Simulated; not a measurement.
# The germanium atom (triplet): density functionals in 6-31G

Aim: run the germanium atom (triplet) with a set of functionals in one basis and compare levels, spin and time.

Computed with an electronic-structure code, Gaussian basis. Level: 6-31G, all electrons in the functionals, frozen cores in the correlation of double hybrids and RPA.

To be run: SPW92, PBE, BLYP, revPBE, r2SCAN, B97M-V, PBE0, B3LYP, r2SCANh, r2SCAN0, BHLYP, CAM-B3LYP, wB97X-V, wB97M-V, HSE06, B2PLYP, PBE-QIDH, RPA-PBE.

**1. The atom**

A free atom, in its lowest state of this spin that the program finds. No spin-orbit coupling is included. The filled d shell of Ge may be among the frozen orbitals whatever the setting's name suggests; the logs give the count.

1 atom, charge 0, spin multiplicity 3.

No dispersion term is added; B97M-V, wB97X-V, wB97M-V hold VV10 nonlocal correlation. B3LYP takes the VWN-RPA correlation. HSE06 is the plane-wave form.

**2. SPW92 (unrestricted)**

in.yaml reads:

```yaml
crystal:
  periodic: [false, false, false]
  atoms:
    - {symbol: Ge, position_ang: [0.000000, 0.000000, 0.000000]}
basis:
  gaussian: {orbitals: 6-31G}
magnetization: {spin_polarized: true, initial_magnetization: 2}
hamiltonian: {xc: {name: SPW92}}
```

Run with:

```bash
dft run in.yaml --threads 1 --pin off --events-out ev --progress --plain --max-ram 2393MiB
```

Output:

```text
Functional definition: SPW92
  name "SPW92"
  cite "Dirac, Proc. Camb. Phil. Soc. 26, 376 (1930) doi:10.1017/S0305004100016108"
  cite "Slater, Phys. Rev. 81, 385 (1951) doi:10.1103/PhysRev.81.385"
  cite "Perdew & Wang, Phys. Rev. B 45, 13244 (1992) doi:10.1103/PhysRevB.45.13244"
  exchange = slater_x
  correlation = pw_c
297 factors; their error is unknown
mean field evaluation 1: about -56419.7179 eV, gradient 5.4e0 eV
mean field evaluation 2: about -56419.7980 eV, gradient 4.1e0 eV
mean field evaluation 4: about -56419.8274 eV, gradient 1.3e0 eV
mean field evaluation 8: about -56419.8236 eV, gradient 1.6e0 eV
mean field evaluation 16: about -56419.8228 eV, gradient 1.0e-1 eV
mean field evaluation 32: about -56419.5141 eV, gradient 9.5e0 eV
mean field -56419.82292240 eV, -2073.3902496688 hartree, gradient 1.4e-5 eV, S^2 2.000092; 3 other end points of the search recorded, 0 dependent functions left out
reference -56419.82294199 eV, -2073.3902503886 hartree; 17, 15 occupied and 12, 14 virtual orbitals, 297 factors
Total energy: -56419.82294199 eV, -2073.3902503886 hartree
```

It took 0.48 s on 1 thread of Intel Xeon 6975P-C, shared host.

From the report: ⟨S²⟩ of the determinant 2.000 (pure triplet: 2.00).

**3. PBE (unrestricted)**

in.yaml, as its differences from that of step 2:

```diff
@@ -7,2 +7,3 @@
 magnetization: {spin_polarized: true, initial_magnetization: 2}
-hamiltonian: {xc: {name: SPW92}}
+hamiltonian: {xc: {name: PBE}}
+output: {orbitals: {seedname: orbitals}}
```

Launched as before.

Output:

```text
Functional definition: PBE
  name "PBE"
  cite "Perdew, Burke & Ernzerhof, Phys. Rev. Lett. 77, 3865 (1996) doi:10.1103/PhysRevLett.77.3865"
  parent pbe
  parameter kappa = 0.804
  parameter beta = 0.06672455060314922
  exchange = pbe_x(kappa = kappa, mu = beta*pi^2/3)
  correlation = pbe_c(beta = beta)
297 factors; their error is unknown
mean field evaluation 1: about -56497.5279 eV, gradient 4.0e0 eV
mean field evaluation 2: about -56497.6015 eV, gradient 2.1e0 eV
mean field evaluation 4: about -56497.6163 eV, gradient 9.8e-2 eV
mean field evaluation 8: about -56497.6067 eV, gradient 2.1e-4 eV
mean field evaluation 16: about -56497.6067 eV, gradient 1.4e-5 eV
mean field evaluation 32: about -56497.6067 eV, gradient 5.9e-6 eV
mean field -56497.60671285 eV, -2076.2487512438 hartree, gradient 6.0e-6 eV, S^2 2.000161; 3 other end points of the search recorded, 0 dependent functions left out
reference -56497.60673768 eV, -2076.2487521564 hartree; 17, 15 occupied and 12, 14 virtual orbitals, 297 factors
Total energy: -56497.60673768 eV, -2076.2487521564 hartree
```

It took 0.66 s on 1 thread of Intel Xeon 6975P-C, shared host.

From the report: ⟨S²⟩ of the determinant 2.000 (pure triplet: 2.00).

**4. BLYP (unrestricted)**

in.yaml, as its differences from that of step 3:

```diff
@@ -7,3 +7,2 @@
 magnetization: {spin_polarized: true, initial_magnetization: 2}
-hamiltonian: {xc: {name: PBE}}
-output: {orbitals: {seedname: orbitals}}
+hamiltonian: {xc: {name: BLYP}}
```

The command is unchanged.

Output:

```text
Functional definition: BLYP
  name "BLYP"
  cite "Becke, Phys. Rev. A 38, 3098 (1988) doi:10.1103/PhysRevA.38.3098"
  cite "Lee, Yang & Parr, Phys. Rev. B 37, 785 (1988) doi:10.1103/PhysRevB.37.785"
  parameter beta = 0.0042
  parameter a = 0.04918
  parameter b = 0.132
  parameter c = 0.2533
  parameter d = 0.349
  exchange = b88_x(beta = beta)
  correlation = lyp_c(a = a, b = b, c = c, d = d)
297 factors; their error is unknown
mean field evaluation 1: about -56507.7770 eV, gradient 4.6e0 eV
mean field evaluation 2: about -56507.8649 eV, gradient 2.7e0 eV
mean field evaluation 4: about -56507.8882 eV, gradient 9.6e-2 eV
mean field evaluation 8: about -56507.8787 eV, gradient 2.0e-4 eV
mean field evaluation 16: about -56507.8787 eV, gradient 1.0e-5 eV
mean field -56507.87874191 eV, -2076.6262413494 hartree, gradient 1.1e-5 eV, S^2 2.000087; 2 other end points of the search recorded, 0 dependent functions left out
reference -56507.87892942 eV, -2076.6262482403 hartree; 17, 15 occupied and 12, 14 virtual orbitals, 297 factors
Total energy: -56507.87892942 eV, -2076.6262482403 hartree
```

Run time: 0.6 s. Hardware: 1 thread of Intel Xeon 6975P-C, shared host.

From the report: ⟨S²⟩ of the determinant 2.000 (pure triplet: 2.00).

**5. revPBE (unrestricted)**

in.yaml, as its differences from that of step 4:

```diff
@@ -7,2 +7,2 @@
 magnetization: {spin_polarized: true, initial_magnetization: 2}
-hamiltonian: {xc: {name: BLYP}}
+hamiltonian: {xc: {name: revPBE}}
```

Same command.

Output:

```text
Functional definition: revPBE
  name "revPBE"
  cite "Zhang & Yang, Phys. Rev. Lett. 80, 890 (1998) doi:10.1103/PhysRevLett.80.890"
  cite "Perdew, Burke & Ernzerhof, Phys. Rev. Lett. 77, 3865 (1996) doi:10.1103/PhysRevLett.77.3865"
  parameter kappa = 1.245
  parameter beta = 0.06672455060314922
  exchange = pbe_x(kappa = kappa, mu = beta*pi^2/3)
  correlation = pbe_c(beta = beta)
297 factors; their error is unknown
mean field evaluation 1: about -56501.9007 eV, gradient 3.7e0 eV
mean field evaluation 2: about -56501.9698 eV, gradient 1.7e0 eV
mean field evaluation 4: about -56501.9818 eV, gradient 1.1e-1 eV
mean field evaluation 8: about -56501.9723 eV, gradient 3.2e-5 eV
mean field evaluation 16: about -56501.9643 eV, gradient 2.1e0 eV
mean field -56501.97226689 eV, -2076.4091823958 hartree, gradient 3.1e-5 eV, S^2 2.000173; 2 other end points of the search recorded, 0 dependent functions left out
reference -56501.97229773 eV, -2076.4091835293 hartree; 17, 15 occupied and 12, 14 virtual orbitals, 297 factors
Total energy: -56501.97229773 eV, -2076.4091835293 hartree
```

Wall time 0.6 s (1 thread of Intel Xeon 6975P-C, shared host).

From the report: ⟨S²⟩ of the determinant 2.000 (pure triplet: 2.00).

**6. r2SCAN (unrestricted)**

in.yaml, as its differences from that of step 5:

```diff
@@ -7,2 +7,2 @@
 magnetization: {spin_polarized: true, initial_magnetization: 2}
-hamiltonian: {xc: {name: revPBE}}
+hamiltonian: {xc: {name: r2SCAN}}
```

Launched as before.

Output:

```text
Functional definition: r2SCAN
  name "r2SCAN"
  cite "Furness, Kaplan, Ning, Perdew & Sun, J. Phys. Chem. Lett. 11, 8208 (2020) doi:10.1021/acs.jpclett.0c02405"
  cite "Furness, Kaplan, Ning, Perdew & Sun, J. Phys. Chem. Lett. 11, 9248 (2020) doi:10.1021/acs.jpclett.0c03077"
  parent r2scan
  parameter k0 = 0.174
  parameter k1 = 0.065
  parameter a1 = 4.9479
  exchange = r2scan_x(k0 = k0, k1 = k1, a1 = a1)
  correlation = r2scan_c
297 factors; their error is unknown
mean field evaluation 1: about -56505.5753 eV, gradient 2.5e0 eV
mean field evaluation 2: about -56505.6230 eV, gradient 5.4e-1 eV
mean field evaluation 4: about -56505.6197 eV, gradient 9.5e-2 eV
mean field evaluation 8: about -56505.6198 eV, gradient 4.0e-4 eV
mean field evaluation 16: about -56505.6198 eV, gradient 2.7e-5 eV
mean field -56505.61976893 eV, -2076.5432256236 hartree, gradient 1.4e-5 eV, S^2 2.000227; 3 other end points of the search recorded, 0 dependent functions left out
reference -56505.61977957 eV, -2076.5432260145 hartree; 17, 15 occupied and 12, 14 virtual orbitals, 297 factors
Total energy: -56505.61977957 eV, -2076.5432260145 hartree
```

Wall time 1.7 s (1 thread of Intel Xeon 6975P-C, shared host).

From the report: ⟨S²⟩ of the determinant 2.000 (pure triplet: 2.00).

**7. B97M-V (unrestricted)**

in.yaml, as its differences from that of step 6:

```diff
@@ -7,2 +7,2 @@
 magnetization: {spin_polarized: true, initial_magnetization: 2}
-hamiltonian: {xc: {name: r2SCAN}}
+hamiltonian: {xc: {name: B97M-V}}
```

The command is unchanged.

Output, shortened:

```text
Functional definition: B97M-V
  name "B97M-V"
  cite "Mardirossian & Head-Gordon, J. Chem. Phys. 142, 074111 (2015) doi:10.1063/1.4907719"
  cite "Becke, J. Chem. Phys. 107, 8554 (1997) doi:10.1063/1.475007"
  cite "Vydrov & Van Voorhis, J. Chem. Phys. 133, 244103 (2010) doi:10.1063/1.3521275"
  # Of w^i u^j: cxij and so on, Table III.
[...]
  gx(w, u) = cx00 + cx01*u + cx02*u^2 + (cx10 + cx11*u)*w
  gss(w, u) = css00 + css02*u^2 + css10*w + (css32*w^3 + css42*w^4)*u^2
  gos(w, u) = cos00 + cos01*u + cos03*u^3 + cos10*w + cos32*w^3*u^2
[...]
      + integral(e_c_pw_mod_opposite_spin*gos(b97_w_opposite, b97_u_opposite)) + vv10(b, c)
297 factors; their error is unknown
[...]
mean field -56495.38060905 eV, -2076.1669434382 hartree, gradient 3.6e-6 eV, S^2 2.000449; 2 other end points of the search recorded, 0 dependent functions left out
reference -56495.38064567 eV, -2076.1669447840 hartree; 17, 15 occupied and 12, 14 virtual orbitals, 297 factors
Total energy: -56495.38064567 eV, -2076.1669447840 hartree
```

Wall time 2.2 s (1 thread of Intel Xeon 6975P-C, shared host).

From the report: ⟨S²⟩ of the determinant 2.000 (pure triplet: 2.00).

**8. PBE0 (unrestricted)**

in.yaml, as its differences from that of step 7:

```diff
@@ -7,2 +7,3 @@
 magnetization: {spin_polarized: true, initial_magnetization: 2}
-hamiltonian: {xc: {name: B97M-V}}
+hamiltonian: {xc: {name: PBE0}}
+output: {orbitals: {seedname: orbitals}}
```

Launched as before.

Output:

```text
Functional definition: PBE0
  name "PBE0"
  cite "Adamo & Barone, J. Chem. Phys. 110, 6158 (1999) doi:10.1063/1.478522"
  cite "Perdew, Burke & Ernzerhof, Phys. Rev. Lett. 77, 3865 (1996) doi:10.1103/PhysRevLett.77.3865"
  parent pbe
  parameter a = 0.25
  parameter kappa = 0.804
  parameter beta = 0.06672455060314922
  exchange = (1 - a)*pbe_x(kappa = kappa, mu = beta*pi^2/3) + a*exact_x
  correlation = pbe_c(beta = beta)
195 factors; integrals over basis functions are off by at most 3.7e-4 eV
mean field evaluation 1: about -56499.2501 eV, gradient 2.3e0 eV
mean field evaluation 2: about -56499.2800 eV, gradient 6.0e-1 eV
mean field evaluation 4: about -56499.2813 eV, gradient 6.2e-2 eV
mean field evaluation 8: about -56499.2811 eV, gradient 1.9e-4 eV
mean field -56499.28105675 eV, -2076.3102822472 hartree, gradient 4.0e-6 eV, S^2 2.000193; 0 other end points of the search recorded, 0 dependent functions left out
reference -56499.28107543 eV, -2076.3102829340 hartree; 17, 15 occupied and 12, 14 virtual orbitals, 195 factors
Total energy: -56499.28107543 eV, -2076.3102829340 hartree
```

Wall time 0.42 s (1 thread of Intel Xeon 6975P-C, shared host).

From the report: ⟨S²⟩ of the determinant 2.000 (pure triplet: 2.00).

**9. B3LYP (unrestricted)**

in.yaml, as its differences from that of step 8:

```diff
@@ -7,3 +7,2 @@
 magnetization: {spin_polarized: true, initial_magnetization: 2}
-hamiltonian: {xc: {name: PBE0}}
-output: {orbitals: {seedname: orbitals}}
+hamiltonian: {xc: {name: B3LYP}}
```

Same command.

Output, shortened:

```text
Functional definition: B3LYP
  name "B3LYP"
  cite "Stephens, Devlin, Chabalowski & Frisch, J. Phys. Chem. 98, 11623 (1994) doi:10.1021/j100096a001"
  cite "Becke, Phys. Rev. A 38, 3098 (1988) doi:10.1103/PhysRevA.38.3098"
  cite "Lee, Yang & Parr, Phys. Rev. B 37, 785 (1988) doi:10.1103/PhysRevB.37.785"
  cite "Vosko, Wilk & Nusair, Can. J. Phys. 58, 1200 (1980) doi:10.1139/p80-159"
[...]
195 factors; integrals over basis functions are off by at most 3.7e-4 eV
[...]
mean field -56507.62539669 eV, -2076.6169310840 hartree, gradient 4.1e-6 eV, S^2 2.000093; 1 other end points of the search recorded, 0 dependent functions left out
reference -56507.62553649 eV, -2076.6169362216 hartree; 17, 15 occupied and 12, 14 virtual orbitals, 195 factors
Total energy: -56507.62553649 eV, -2076.6169362216 hartree
```

Wall time 0.6 s (1 thread of Intel Xeon 6975P-C, shared host).

From the report: ⟨S²⟩ of the determinant 2.000 (pure triplet: 2.00).

**10. r2SCANh (unrestricted)**

in.yaml, as its differences from that of step 9:

```diff
@@ -7,2 +7,2 @@
 magnetization: {spin_polarized: true, initial_magnetization: 2}
-hamiltonian: {xc: {name: B3LYP}}
+hamiltonian: {xc: {name: r2SCANh}}
```

The command is unchanged.

Output, shortened:

```text
Functional definition: r2SCANh
  name "r2SCANh"
  cite "Bursch, Neugebauer, Ehlert & Grimme, J. Chem. Phys. 156, 134105 (2022) doi:10.1063/5.0086040"
  cite "Furness, Kaplan, Ning, Perdew & Sun, J. Phys. Chem. Lett. 11, 8208 (2020) doi:10.1021/acs.jpclett.0c02405"
  cite "Furness, Kaplan, Ning, Perdew & Sun, J. Phys. Chem. Lett. 11, 9248 (2020) doi:10.1021/acs.jpclett.0c03077"
  parent r2scan
[...]
195 factors; integrals over basis functions are off by at most 3.7e-4 eV
[...]
mean field -56505.54736616 eV, -2076.5405648708 hartree, gradient 9.3e-6 eV, S^2 2.000218; 1 other end points of the search recorded, 0 dependent functions left out
reference -56505.54737585 eV, -2076.5405652270 hartree; 17, 15 occupied and 12, 14 virtual orbitals, 195 factors
Total energy: -56505.54737585 eV, -2076.5405652270 hartree
```

Run time: 1.2 s. Hardware: 1 thread of Intel Xeon 6975P-C, shared host.

From the report: ⟨S²⟩ of the determinant 2.000 (pure triplet: 2.00).

(Continued in part 2 of 2.)
